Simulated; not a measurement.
# CsMgF3: a test of stability by relaxation

This session takes CsMgF3 and sets out to break the symmetry and see whether a relaxation comes back and disturb the structure and relax it again.

Program: an electronic-structure code. Level of theory: DFT PBEsol, scalar-relativistic, plane waves, PAW. These are calculated values, not measurements.

1 further run of the same task is left out (it didn't finish).

**1. Starting point**

It takes space group Pm-3m (No. 221, cubic). The conventional cell has a = 4.180 Å, b = 4.180 Å, c = 4.180 Å, α = 90.00°, β = 90.00°, γ = 90.00°. Cs (site symmetry m-3m) is surrounded by 12 F at 2.96 Å. Mg (site symmetry m-3m) is surrounded by 6 F at 2.09 Å. F (site symmetry 4/mmm) is surrounded by 2 Mg at 2.09 Å and 4 Cs at 2.96 Å.

As a file:

```
Cs Mg F
1.0
     4.18019    0.00000    0.00000
     0.00000    4.18019    0.00000
     0.00000    0.00000    4.18019
Cs Mg F
1 1 3
Direct
  0.00000 0.00000 0.00000
  0.50000 0.50000 0.50000
  0.00000 0.50000 0.50000
  0.50000 0.00000 0.50000
  0.50000 0.50000 0.00000
```

It goes back to an entry of the Materials Project, which need not be the stable form.

It is the result of an earlier relaxation at this level (volume 14.61 Å³/atom; gap on the mesh: 6.88 eV).

**2. Zero of energy**

The reference gives a free energy of -9906.8132 eV, pressure -0.01 GPa, largest force 0.000 eV/Å and gap on the mesh 6.88 eV. It was computed beforehand with the settings of the runs below.

**3. The disturbance**

Atom 1 moved 0.30 Å. Displacements in the unstrained cell, with the mean shift removed:

| atom | ux (Å) | uy (Å) | uz (Å) |
| --- | --- | --- | --- |
| Cs1 | 0.212 | -0.111 | 0.021 |
| Mg2 | -0.053 | 0.028 | -0.005 |
| F3 | -0.053 | 0.028 | -0.005 |
| F4 | -0.053 | 0.028 | -0.005 |
| F5 | -0.053 | 0.028 | -0.005 |

**4. The disturbed cell, one point**

File input.yaml:

```yaml
crystal:
  lattice:
    - [4.1801898016, 0.0, 0.0]
    - [0.0, 4.1801898016, 0.0]
    - [0.0, 0.0, 4.1801898016]
  atoms:
    - { symbol: Cs, position: [0.0506747674, -0.0265337134, 0.0049354302] }
    - { symbol: Mg, position: [0.4873313082, 0.5066334283, 0.4987661425] }
    - { symbol: F, position: [-0.0126686918, 0.5066334283, 0.4987661425] }
    - { symbol: F, position: [0.4873313082, 0.0066334283, 0.4987661425] }
    - { symbol: F, position: [0.4873313082, 0.5066334283, -0.0012338575] }
basis:
  ecutwfc: 420
kpoints:
  mp_grid: { grid: [6, 6, 6] }
hamiltonian:
  xc: pbesol
scf:
  occupations: { method: gaussian, width: 0.05 }
output:
  forces: true
  stress: true
  eigenvalues: true
```

The run is started by

```console
$ dft run input.yaml --threads 1 --pin off --max-ram 2560MiB --backend cpu --events-out ev --progress --plain --runs-dir out
```

The log of the run (excerpt; [...] marks lines left out):

```text
Warning: RAYON_NUM_THREADS=1 ignored (pool sized by the plan → 1); use --threads N
[...]
Pseudopotentials: kind: paw
Pseudopotential: Cs, paw, valence charge 9, recommended cutoff 420 eV (normal), Cs.paw
Pseudopotential: Mg, paw, valence charge 10, recommended cutoff 420 eV (normal), Mg.paw
Pseudopotential: F, paw, valence charge 7, recommended cutoff 420 eV (normal), F.paw
Functional definition: PBEsol
[...]
Crystal: 5 atoms, lattice volume = 73.045 Å³
Basis set: ecut = 420 eV, 1365 PW (Γ), exchange–correlation on 60×60×60 points (8 copies of the dense FFT grid, shifted against one another)
Bands: 25, of which v1, the nominal top of the filled ones, is band 20 counted from 1 (19 counted from 0)
Symmetry: 1 space group operations
[...]
SCF converged after 7 iterations
Free energy (F): -9906.611993 eV
[...]
E sigma→0 (E₀):  -9906.611993 eV
Fermi energy:    7.309456 eV
[...]
--- Forces (eV/Å), atoms counted from 1 ---
  atom   1  Cs    -1.22631766     0.68518619    -0.12928655
  atom   2  Mg     0.34180281    -0.19211432     0.03671605
  atom   3  F      0.07637240    -0.18006198     0.03693222
  atom   4  F      0.37777012    -0.03190877     0.05056962
  atom   5  F      0.43037007    -0.28108644     0.00506223
[...]
--- Stress (GPa, compression-positive) ---
        1.236899      -0.975905       0.172704
       -0.975905       1.579916      -0.078274
        0.172704      -0.078274       1.639653
  P = ⅓ Tr σ = 1.4855 GPa (14.855 kbar)
--- Band table (eV; the first three rows and the last of 112) ---
[... band rows left out ...]
[...]
```

Run time: 23 s. Hardware: 1 thread of Arm Neoverse V1, shared host; peak memory 0.46 GiB.

**5. A run with other settings**

input.yaml, as its differences from that of step 4:

```diff
@@ -2,5 +2,5 @@
   lattice:
-    - [4.1801898016, 0.0, 0.0]
-    - [0.0, 4.1801898016, 0.0]
-    - [0.0, 0.0, 4.1801898016]
+    - [2.92613286, 0.0, 0.0]
+    - [0.0, 2.92613286, 0.0]
+    - [0.0, 0.0, 2.92613286]
   atoms:
@@ -19,5 +19,6 @@
   occupations: { method: gaussian, width: 0.05 }
+  max_iter: 80
 output:
   forces: true
+  eigenvalues: true
   stress: true
-  eigenvalues: true
```

The run is started by

```console
$ dft run input.yaml --threads 1 --pin off --max-ram 2560MiB --backend cpu --events-out ev --progress --plain --runs-dir out
```

The log of the run (excerpt; [...] marks lines left out):

```text
Warning: RAYON_NUM_THREADS=1 ignored (pool sized by the plan → 1); use --threads N
[...]
Pseudopotentials: kind: paw
Pseudopotential: Cs, paw, valence charge 9, recommended cutoff 420 eV (normal), Cs.paw
Pseudopotential: Mg, paw, valence charge 10, recommended cutoff 420 eV (normal), Mg.paw
Pseudopotential: F, paw, valence charge 7, recommended cutoff 420 eV (normal), F.paw
Functional definition: PBEsol
[...]
Crystal: 5 atoms, lattice volume = 25.054 Å³
[...]
  atom   2  Mg     2.42137617    -1.35623020     0.25902509
  atom   3  F     -1.50933171    -4.35835802     0.83879923
  atom   4  F      8.51957389     0.91334845     0.93125761
  atom   5  F      8.86360172    -5.03597999    -0.18050430
[...]
--- Stress (GPa, compression-positive) ---
      878.786055     -11.984358       2.160488
      -11.984354     900.509788      -1.037865
        2.160487      -1.037864     908.313838
  P = ⅓ Tr σ = 895.8699 GPa (8958.699 kbar)
--- Band table (eV; the first three rows and the last of 112) ---
[... band rows left out ...]
[...]
```

Wall time 11 s (1 thread of Arm Neoverse V1, shared host); peak memory 0.34 GiB.

**6. Can this result be trusted?**

The program finished normally. It gives a pressure of 896 GPa and a largest force of 20.9 eV/Å, far from the sound run.

The structure was scaled down until the atoms press into each other. The shortest distance in the input is 1.46 Å, between atoms 2 (Mg) and 3 (F).

Fix: use the intended lattice or bond lengths.

| run | ending | energy change | pressure (GPa) | gap (eV) | force (eV/Å) | cycles | time |
| --- | --- | --- | --- | --- | --- | --- | --- |
| step 4 | converged | 0 | 1.5 | 6.81 | 1.41 | 7 | 23 s |
| altered | converged | +10.27 eV/atom | 895.9 | 2.18 | 20.85 | 8 | 11 s |

Changing the structure moves the energy by +10.27 eV/atom, and the pressure goes from 1.5 to 895.9 GPa, the gap on the mesh goes from 6.81 to 2.18 eV and the largest force goes from 1.41 to 20.85 eV/Å. Cost: 8 SCF cycles against 7, 11 s against 23 s.

(Part 1 of 4 ends here.)
